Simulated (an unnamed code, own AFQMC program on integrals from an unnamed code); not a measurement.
# AlBGeH (quartet): quantum Monte Carlo beside coupled cluster at distance Al1–H4 = 2.582 Å, cc-pVDZ

Aim: compute AlBGeH (quartet) with auxiliary-field quantum Monte Carlo on the same integrals as coupled cluster, and set the energies side by side.

Computed with the unnamed code, Gaussian basis, and an in-house AFQMC program on its integrals; all values are calculated. Level: cc-pVDZ, frozen cores.

To be run: PBE (unrestricted); r2SCAN (unrestricted); PBE0 (unrestricted); B3LYP (unrestricted); wB97M-V (unrestricted); B2PLYP (unrestricted); CCSD(T) on ROHF; CCSDT(Q) on ROHF; Phaseless AFQMC, CISD trial on ROHF; Phaseless AFQMC, single-determinant trial on ROHF; CCSD(T) on UHF; CCSDT(Q) on UHF; Phaseless AFQMC, CISD trial on UHF; Phaseless AFQMC, single-determinant trial on UHF.

### 1 The system

The geometry derives from a PBE0/def2-TZVP stationary point (not a proven minimum). One bond is set to the value named and the two fragments are kept rigid. No spin-orbit coupling is included. The filled d shell of Ge may be among the frozen orbitals whatever the setting's name suggests.

4 atoms, charge 0, spin multiplicity 4.

Atoms are counted from 1 here; the program's logs count them from 0.

Bond lengths: Al1–Ge2 2.450 Å, Al1–B3 2.202 Å, Ge2–B3 2.069 Å. Angles: Ge2–Al1–B3 52.5°, Al1–Ge2–B3 57.6°, Al1–B3–Ge2 69.9°.

### 2 PBE (unrestricted)

in.yaml reads:

```yaml
crystal:
  periodic: [false, false, false]
  atoms:
    - {symbol: Al, position_ang: [0.000000, 0.224693, 1.697052]}
    - {symbol: Ge, position_ang: [0.000000, 0.140039, -0.751284]}
    - {symbol: B, position_ang: [0.000000, -1.567305, 0.417749]}
    - {symbol: H, position_ang: [0.000000, 0.703536, 4.234262]}
basis:
  gaussian: {orbitals: cc-pVDZ}
magnetization: {spin_polarized: true, initial_magnetization: 3}
hamiltonian: {xc: {name: PBE}}
output: {orbitals: {seedname: orbitals}}
```

Command:

```console
> dft run in.yaml --threads 1 --pin off --events-out ev --progress --plain --max-ram 1382MiB
```

The program printed:

```text
Functional definition: PBE
  name "PBE"
  cite "Perdew, Burke & Ernzerhof, Phys. Rev. Lett. 77, 3865 (1996) doi:10.1103/PhysRevLett.77.3865"
  parent pbe
  parameter kappa = 0.804
  parameter beta = 0.06672455060314922
  exchange = pbe_x(kappa = kappa, mu = beta*pi^2/3)
  correlation = pbe_c(beta = beta)
840 factors; their error is unknown
mean field evaluation 1: about -63783.2424 eV, gradient 2.1e1 eV
mean field evaluation 2: about -63757.0044 eV, gradient 4.6e1 eV
mean field evaluation 4: about -63780.6613 eV, gradient 1.9e1 eV
mean field evaluation 8: about -63787.1596 eV, gradient 4.5e-1 eV
mean field evaluation 16: about -63787.1347 eV, gradient 1.1e-2 eV
mean field evaluation 32: about -63785.3595 eV, gradient 5.1e0 eV
mean field evaluation 64: about -63785.6775 eV, gradient 3.2e-1 eV
mean field evaluation 96: about -63787.1104 eV, gradient 3.0e-1 eV
mean field -63787.13467486 eV, -2344.1339628283 hartree, gradient 1.3e-5 eV, S^2 3.769090; 12 other end points of the search recorded, 0 dependent functions left out
reference -63787.13471008 eV, -2344.1339641226 hartree; 27, 24 occupied and 37, 40 virtual orbitals, 840 factors
Total energy: -63787.13471008 eV, -2344.1339641226 hartree
```

It took 7.5 s on 1 thread of Intel Xeon 6975P-C (Granite Rapids), shared host.

From the report: ⟨S²⟩ of the determinant 3.769 (pure quartet: 3.75).

### 3 r2SCAN (unrestricted)

in.yaml: that of step 2 with these lines changed.

```diff
@@ -10,3 +10,2 @@
 magnetization: {spin_polarized: true, initial_magnetization: 3}
-hamiltonian: {xc: {name: PBE}}
-output: {orbitals: {seedname: orbitals}}
+hamiltonian: {xc: {name: r2SCAN}}
```

Same command.

The program printed, shortened:

```text
Functional definition: r2SCAN
  name "r2SCAN"
  cite "Furness, Kaplan, Ning, Perdew & Sun, J. Phys. Chem. Lett. 11, 8208 (2020) doi:10.1021/acs.jpclett.0c02405"
  cite "Furness, Kaplan, Ning, Perdew & Sun, J. Phys. Chem. Lett. 11, 9248 (2020) doi:10.1021/acs.jpclett.0c03077"
  parent r2scan
[...]
840 factors; their error is unknown
[...]
mean field -63798.87380702 eV, -2344.5653679783 hartree, gradient 2.6e-6 eV, S^2 3.943228; 10 other end points of the search recorded, 0 dependent functions left out
reference -63798.87382039 eV, -2344.5653684694 hartree; 27, 24 occupied and 37, 40 virtual orbitals, 840 factors
Total energy: -63798.87382039 eV, -2344.5653684694 hartree
```

It took 26 s on 1 thread of Intel Xeon 6975P-C (Granite Rapids), shared host.

From the report: ⟨S²⟩ of the determinant 3.943 (pure quartet: 3.75).

### 4 PBE0 (unrestricted)

in.yaml: that of step 3 with these lines changed.

```diff
@@ -10,2 +10,3 @@
 magnetization: {spin_polarized: true, initial_magnetization: 3}
-hamiltonian: {xc: {name: r2SCAN}}
+hamiltonian: {xc: {name: PBE0}}
+output: {orbitals: {seedname: orbitals}}
```

The command is unchanged.

The program printed, shortened:

```text
Functional definition: PBE0
  name "PBE0"
  cite "Adamo & Barone, J. Chem. Phys. 110, 6158 (1999) doi:10.1063/1.478522"
  cite "Perdew, Burke & Ernzerhof, Phys. Rev. Lett. 77, 3865 (1996) doi:10.1103/PhysRevLett.77.3865"
  parent pbe
[...]
686 factors; integrals over basis functions are off by at most 8.1e-4 eV
[...]
mean field -63789.08961494 eV, -2344.2058055513 hartree, gradient 2.5e-5 eV, S^2 3.943080; 3 other end points of the search recorded, 0 dependent functions left out
reference -63789.08964175 eV, -2344.2058065365 hartree; 27, 24 occupied and 37, 40 virtual orbitals, 686 factors
Total energy: -63789.08964175 eV, -2344.2058065365 hartree
```

It took 4.1 s on 1 thread of Intel Xeon 6975P-C (Granite Rapids), shared host.

From the report: ⟨S²⟩ of the determinant 3.943 (pure quartet: 3.75).

### 5 B3LYP (unrestricted)

in.yaml: that of step 4 with these lines changed.

```diff
@@ -10,3 +10,2 @@
 magnetization: {spin_polarized: true, initial_magnetization: 3}
-hamiltonian: {xc: {name: PBE0}}
-output: {orbitals: {seedname: orbitals}}
+hamiltonian: {xc: {name: B3LYP}}
```

The command is unchanged.

The program printed, shortened:

```text
Functional definition: B3LYP
  name "B3LYP"
  cite "Stephens, Devlin, Chabalowski & Frisch, J. Phys. Chem. 98, 11623 (1994) doi:10.1021/j100096a001"
  cite "Becke, Phys. Rev. A 38, 3098 (1988) doi:10.1103/PhysRevA.38.3098"
  cite "Lee, Yang & Parr, Phys. Rev. B 37, 785 (1988) doi:10.1103/PhysRevB.37.785"
  cite "Vosko, Wilk & Nusair, Can. J. Phys. 58, 1200 (1980) doi:10.1139/p80-159"
[...]
686 factors; integrals over basis functions are off by at most 8.1e-4 eV
[...]
mean field -63802.04928864 eV, -2344.6820647751 hartree, gradient 5.4e-6 eV, S^2 3.847651; 5 other end points of the search recorded, 0 dependent functions left out
reference -63802.04950912 eV, -2344.6820728779 hartree; 27, 24 occupied and 37, 40 virtual orbitals, 686 factors
Total energy: -63802.04950912 eV, -2344.6820728779 hartree
```

Wall time 5.5 s (1 thread of Intel Xeon 6975P-C (Granite Rapids), shared host).

From the report: ⟨S²⟩ of the determinant 3.848 (pure quartet: 3.75).

### 6 wB97M-V (unrestricted)

in.yaml: that of step 5 with these lines changed.

```diff
@@ -10,2 +10,3 @@
 magnetization: {spin_polarized: true, initial_magnetization: 3}
-hamiltonian: {xc: {name: B3LYP}}
+hamiltonian: {xc: {name: wB97M-V}}
+output: {orbitals: {seedname: orbitals}}
```

Launched as before.

The program printed, shortened:

```text
Functional definition: wB97M-V
  name "wB97M-V"
  cite "Mardirossian & Head-Gordon, J. Chem. Phys. 144, 214110 (2016) doi:10.1063/1.4952647"
  cite "Becke, J. Chem. Phys. 107, 8554 (1997) doi:10.1063/1.475007"
  cite "Vydrov & Van Voorhis, J. Chem. Phys. 133, 244103 (2010) doi:10.1063/1.3521275"
  # Of w^i u^j: cxij and so on, Table III.
[...]
  gx(w, u) = 1 - cx + cx01*u + cx10*w
  gss(w, u) = css00 + css04*u^4 + css10*w + css20*w^2 + css43*w^4*u^3
  gos(w, u) = cos00 + cos10*w + (cos20 + cos21*u)*w^2 + (cos60 + cos61*u)*w^6
[...]
      + integral(e_c_pw_mod_opposite_spin*gos(b97_w_opposite, b97_u_opposite)) + vv10(b, c)
686 factors; integrals over basis functions are off by at most 8.1e-4 eV
211 factors; integrals over basis functions are off by at most 1.7e-5 eV
[...]
mean field -63796.02352034 eV, -2344.4606218748 hartree, gradient 2.4e-5 eV, S^2 3.915247; 3 other end points of the search recorded, 0 dependent functions left out
reference -63796.02355898 eV, -2344.4606232947 hartree; 27, 24 occupied and 37, 40 virtual orbitals, 686 factors
Total energy: -63796.02355898 eV, -2344.4606232947 hartree
```

It took 13 s on 1 thread of Intel Xeon 6975P-C (Granite Rapids), shared host; peak memory 0.31 GiB.

From the report: ⟨S²⟩ of the determinant 3.915 (pure quartet: 3.75).

### 7 B2PLYP (unrestricted)

in.yaml: that of step 6 with these lines changed.

```diff
@@ -10,3 +10,3 @@
 magnetization: {spin_polarized: true, initial_magnetization: 3}
-hamiltonian: {xc: {name: wB97M-V}}
-output: {orbitals: {seedname: orbitals}}
+hamiltonian: {xc: {name: B2PLYP}}
+correlation: {electrons: outside_noble_gas}
```

The command is unchanged.

The program printed, shortened:

```text
Functional definition: B2PLYP
  name "B2PLYP"
  cite "Grimme, J. Chem. Phys. 124, 034108 (2006) doi:10.1063/1.2148954"
  cite "Becke, Phys. Rev. A 38, 3098 (1988) doi:10.1103/PhysRevA.38.3098"
  cite "Lee, Yang & Parr, Phys. Rev. B 37, 785 (1988) doi:10.1103/PhysRevB.37.785"
[...]
686 factors; integrals over basis functions are off by at most 8.1e-4 eV
[...]
mean field -63782.84816809 eV, -2343.9764366100 hartree, gradient 1.0e-6 eV, S^2 4.180499; 6 other end points of the search recorded, 0 dependent functions left out
20 core orbitals not correlated: weight in the atoms' cores, before any rotation towards them, 0.999 or more for the frozen orbitals, at most 0.000 for the correlated occupied ones
reference -63782.84830937 eV, -2343.9764418020 hartree; 7, 4 occupied and 37, 40 virtual orbitals, 686 factors
second order -6.38712102 eV of doubles, -0.00000000 eV of singles
Total energy: -63784.57283205 eV, -2344.0398168414 hartree
```

Run time: 8 s. Hardware: 1 thread of Intel Xeon 6975P-C (Granite Rapids), shared host.

From the report: ⟨S²⟩ of the determinant 4.180 (pure quartet: 3.75).

### 8 CCSD(T) on ROHF

in.yaml: that of step 7 with these lines changed.

```diff
@@ -9,4 +9,3 @@
   gaussian: {orbitals: cc-pVDZ}
-magnetization: {spin_polarized: true, initial_magnetization: 3}
-hamiltonian: {xc: {name: B2PLYP}}
-correlation: {electrons: outside_noble_gas}
+magnetization: {spin_polarized: false, initial_magnetization: 3}
+correlation: {method: ccsd_t, electrons: outside_noble_gas, hamiltonian_folder: ham}
```

Launched as before.

The program printed, shortened:

```text
Functional definition: HF
  name "HF"
  cite "Fock, Z. Phys. 61, 126 (1930) doi:10.1007/BF01340294"
  parent pbe
[...]
686 factors; integrals over basis functions are off by at most 8.1e-4 eV
[...]
mean field -63736.82957427 eV, -2342.2852844798 hartree, gradient 4.9e-6 eV, S^2 3.750000; 17 other end points of the search recorded, 0 dependent functions left out
[...]
determinant -63736.82957427 eV, -2342.2852844798 hartree, with singles and doubles -63743.25247669 eV, -2342.5213217899 hartree
determinant -63736.40187105 eV, -2342.2695666761 hartree, with singles and doubles -63742.74704547 eV, -2342.5027475352 hartree
determinant -63736.08062351 eV, -2342.2577610469 hartree, with singles and doubles -63742.68086183 eV, -2342.5003153314 hartree
determinant -63735.25515007 eV, -2342.2274254576 hartree, with singles and doubles -63741.74119988 eV, -2342.4657833918 hartree
[...]
determinant -63736.40187105 eV, -2342.2695666761 hartree, with singles and doubles -63742.77446486 eV, -2342.5037551792 hartree
[...]
determinant -63736.56205314 eV, -2342.2754532593 hartree, with singles and doubles -63743.23764838 eV, -2342.5207768596 hartree
determinant -63736.56205314 eV, -2342.2754532593 hartree, with singles and doubles -63743.24543029 eV, -2342.5210628397 hartree
unrestricted determinant -63737.50673186 eV, -2342.3101695620 hartree, S^2 4.4485
20 core orbitals not correlated: weight in the atoms' cores, before any rotation towards them, 1.000 or more for the frozen orbitals, at most 0.000 for the correlated occupied ones
reference -63736.82957427 eV, -2342.2852844798 hartree; 7, 4 occupied and 37, 40 virtual orbitals, 686 factors
second order -5.15810502 eV of doubles, -0.07935073 eV of singles
cycle   1  -6.42723240 eV  change   -7.2e-7 eV  update   4.2e-6
perturbative correction -0.41422230 eV, -0.0152223888 hartree
Total energy: -63743.67102898 eV, -2342.5367033029 hartree
```

Run time: 33 s. Hardware: 1 thread of Intel Xeon 6975P-C (Granite Rapids), shared host.

From the report: correlation -6.8415 eV; T1 0.048; largest double amplitude 0.13.

This run also writes the integrals to the folder ham.

### 9 CCSDT(Q) on ROHF

in.yaml: that of step 8 with these lines changed.

```diff
@@ -10,2 +10,2 @@
 magnetization: {spin_polarized: false, initial_magnetization: 3}
-correlation: {method: ccsd_t, electrons: outside_noble_gas, hamiltonian_folder: ham}
+correlation: {method: ccsdt_q, electrons: outside_noble_gas}
```

The command is unchanged.

The program printed, shortened:

```text
Functional definition: HF
  name "HF"
  cite "Fock, Z. Phys. 61, 126 (1930) doi:10.1007/BF01340294"
  parent pbe
[...]
1241 factors; integrals over basis functions are off by at most 2.5e-7 eV
[...]
mean field -63736.82964413 eV, -2342.2852870468 hartree, gradient 4.0e-6 eV, S^2 3.750000; 18 other end points of the search recorded, 0 dependent functions left out
[...]
determinant -63736.82964413 eV, -2342.2852870468 hartree, with singles and doubles -63743.25255503 eV, -2342.5213246691 hartree
determinant -63736.40194201 eV, -2342.2695692840 hartree, with singles and doubles -63742.74712114 eV, -2342.5027503162 hartree
determinant -63736.08069341 eV, -2342.2577636155 hartree, with singles and doubles -63742.68094273 eV, -2342.5003183044 hartree
determinant -63735.25521458 eV, -2342.2274278283 hartree, with singles and doubles -63741.74128140 eV, -2342.4657863874 hartree
[...]
determinant -63736.40194201 eV, -2342.2695692840 hartree, with singles and doubles -63742.77453903 eV, -2342.5037579049 hartree
determinant -63736.56212200 eV, -2342.2754557900 hartree, with singles and doubles -63743.23772689 eV, -2342.5207797447 hartree
determinant -63736.56212200 eV, -2342.2754557900 hartree, with singles and doubles -63743.24550877 eV, -2342.5210657235 hartree
unrestricted determinant -63737.50680248 eV, -2342.3101721573 hartree, S^2 4.4485
20 core orbitals not correlated: weight in the atoms' cores, before any rotation towards them, 1.000 or more for the frozen orbitals, at most 0.000 for the correlated occupied ones
reference -63736.82964413 eV, -2342.2852870468 hartree; 7, 4 occupied and 37, 40 virtual orbitals, 1241 factors
second order -5.15814601 eV of doubles, -0.07935053 eV of singles
cycle   1  -5.86822659 eV  change   -6.3e-1 eV  update   1.3e-1
[...]
cycle  36  -6.91721356 eV  change    4.7e-7 eV  update   1.2e-6
perturbative correction -0.04335355 eV, -0.0015932136 hartree
Total energy: -63743.79021124 eV, -2342.5410831702 hartree
```

It took 84 s on 1 thread of Intel Xeon 6975P-C (Granite Rapids), shared host; peak memory 0.61 GiB.

From the report: correlation -6.9606 eV; T1 0.053; largest double amplitude 0.16.

### 10 Phaseless AFQMC, CISD trial on ROHF

It reads the integrals that the CCSD(T) run on this determinant wrote.

Command:

```console
> afqmc ham --method phaseless --trial cisd --walkers 60 --populations 1 --least-time 40 --time-step 0.005 --steps-per-block 50 --equilibration-blocks 40 --max-blocks 300 --target-error 0.0008 --factor-cut 1e-05 --start spin_pure --seed 7618 --release-times 0.24,0.51,0.99,1.62,2.4 --release-step 0.03 --release-every 4 --taylor-order 6
```

The program printed:

```text
orbitals 44  electrons 7 4  factors 352 of 686
reference energy -2342.28528448 Eh
CCSD correlation -0.23619642 Eh in 19 cycles, weight of the determinant in the CISD state 0.7585
energy of the start -2342.521479 Eh
 block  time / (1/Eh)  mean weight  energy / Eh
     1     0.250  0.9987  -2342.516745
     2     0.500  0.9993  -2342.517600
     3     0.750  0.9974  -2342.517518
     4     1.000  1.0004  -2342.521989
     5     1.250  0.9971  -2342.527057
     6     1.500  1.0014  -2342.527721
     7     1.750  1.0003  -2342.529868
     8     2.000  0.9989  -2342.528684
     9     2.250  1.0011  -2342.533768
    10     2.500  0.9998  -2342.528770
    17     4.250  1.0000  -2342.533194
    25     6.250  0.9998  -2342.548007
    33     8.250  1.0007  -2342.539100
    41    10.250  1.0004  -2342.533385
    49    12.250  0.9982  -2342.533900
    57    14.250  0.9994  -2342.541299
    65    16.250  0.9993  -2342.535764
    73    18.250  0.9997  -2342.544981
    81    20.250  0.9994  -2342.533882
    89    22.250  1.0013  -2342.535118
    97    24.250  1.0013  -2342.533741
   105    26.250  1.0001  -2342.538891
   113    28.250  1.0012  -2342.537771
   121    30.250  1.0012  -2342.536822
   129    32.250  0.9994  -2342.538711
   137    34.250  0.9996  -2342.544732
   145    36.250  0.9990  -2342.540060
   153    38.250  0.9983  -2342.538707
   161    40.250  0.9996  -2342.539400
   169    42.250  0.9986  -2342.532756
   177    44.250  0.9992  -2342.539649
   185    46.250  1.0000  -2342.539457
   193    48.250  0.9986  -2342.541074
   201    50.250  1.0004  -2342.544699
   209    52.250  0.9991  -2342.531779
   217    54.250  1.0009  -2342.538911
   225    56.250  0.9992  -2342.544927
   233    58.250  0.9989  -2342.541932
   241    60.250  1.0011  -2342.539004
   249    62.250  1.0002  -2342.544840
   257    64.250  1.0000  -2342.530860
   265    66.250  0.9980  -2342.525487
   273    68.250  1.0006  -2342.542247
   281    70.250  1.0016  -2342.543780
   289    72.250  1.0001  -2342.543186
   297    74.250  1.0027  -2342.537689
   305    76.250  0.9995  -2342.539191
   313    78.250  1.0003  -2342.551008
   321    80.250  1.0003  -2342.539428
   329    82.250  1.0004  -2342.531440
   337    84.250  1.0002  -2342.546698
blocks merged  error / Eh  count
     1  0.000440  300
     2  0.000568  150
     4  0.000725  75
     8  0.000848  37
    16  0.000942  18
    32  0.001136  9
released: time / (1/Eh)  energy / Eh  error  mean overlap
  0.24  -2342.539105  0.001061  0.9999
  0.51  -2342.539322  0.000988  0.9978
  0.99  -2342.539766  0.001048  0.9914
  1.62  -2342.538298  0.001134  1.0131
  2.40  -2342.542444  0.001055  0.9669
energy -2342.539556 +/- 0.000942 Eh
```

Energy -63743.7487 ± 0.0256 eV. Caveats: constraint bias not in the error. The error still grows with block length (0.0231 to 0.0309 eV), so the bar may be too small.

### 11 Phaseless AFQMC, single-determinant trial on ROHF

It reads the integrals that the CCSD(T) run on this determinant wrote.

Command:

```console
> afqmc ham --method phaseless --trial hf --walkers 120 --populations 1 --least-time 40 --time-step 0.005 --steps-per-block 20 --equilibration-blocks 160 --max-blocks 600 --target-error 0.0024000000000000002 --factor-cut 1e-05 --start spin_pure --seed 7704 --taylor-order 6
```

The program printed:

```text
orbitals 44  electrons 7 4  factors 352 of 686
reference energy -2342.28528448 Eh
CCSD correlation -0.23619642 Eh in 19 cycles, weight of the determinant in the CISD state 0.7585
energy of the start -2342.285289 Eh
 block  time / (1/Eh)  mean weight  energy / Eh
     1     0.100  1.0008  -2342.311630
     2     0.200  1.0015  -2342.335141
     3     0.300  1.0013  -2342.357594
     4     0.400  1.0006  -2342.377095
     5     0.500  1.0020  -2342.387330
     6     0.600  1.0010  -2342.396372
     7     0.700  0.9999  -2342.405704
     8     0.800  1.0002  -2342.419632
     9     0.900  0.9980  -2342.426280
    10     1.000  1.0011  -2342.434405
    20     2.000  0.9997  -2342.490035
    39     3.900  0.9996  -2342.526227
    58     5.800  1.0004  -2342.565942
    77     7.700  0.9987  -2342.536019
    96     9.600  1.0013  -2342.542284
   115    11.500  1.0000  -2342.553467
   134    13.400  0.9991  -2342.524358
   153    15.300  0.9994  -2342.530504
   172    17.200  0.9991  -2342.518442
   191    19.100  1.0020  -2342.538444
   210    21.000  1.0008  -2342.553580
   229    22.900  1.0007  -2342.540234
   248    24.800  1.0012  -2342.543468
   267    26.700  1.0023  -2342.534163
   286    28.600  1.0004  -2342.545164
   305    30.500  1.0014  -2342.519363
   324    32.400  1.0006  -2342.524738
   343    34.300  1.0014  -2342.489781
   362    36.200  1.0011  -2342.519211
   381    38.100  0.9992  -2342.493159
   400    40.000  0.9990  -2342.533336
   419    41.900  1.0008  -2342.533931
   438    43.800  0.9985  -2342.505927
   457    45.700  1.0008  -2342.525365
   476    47.600  0.9952  -2342.536863
   495    49.500  0.9987  -2342.544009
   514    51.400  1.0016  -2342.528574
   533    53.300  0.9998  -2342.563349
   552    55.200  1.0009  -2342.507324
   571    57.100  1.0000  -2342.519517
   590    59.000  1.0002  -2342.557116
   609    60.900  0.9991  -2342.526364
   628    62.800  1.0004  -2342.527061
   647    64.700  1.0012  -2342.541139
   666    66.600  0.9983  -2342.609817
   685    68.500  0.9999  -2342.519929
   704    70.400  0.9997  -2342.523268
   723    72.300  1.0013  -2342.555689
   742    74.200  1.0001  -2342.551932
blocks merged  error / Eh  count
     1  0.000816  600
     2  0.001097  300
     4  0.001470  150
     8  0.001917  75
    16  0.002397  37
    32  0.002781  18
    64  0.002934  9
energy -2342.529502 +/- 0.002781 Eh
```

Energy -63743.4751 ± 0.0757 eV. Caveats: constraint bias not in the error.

(Continued in part 2 of 2.)
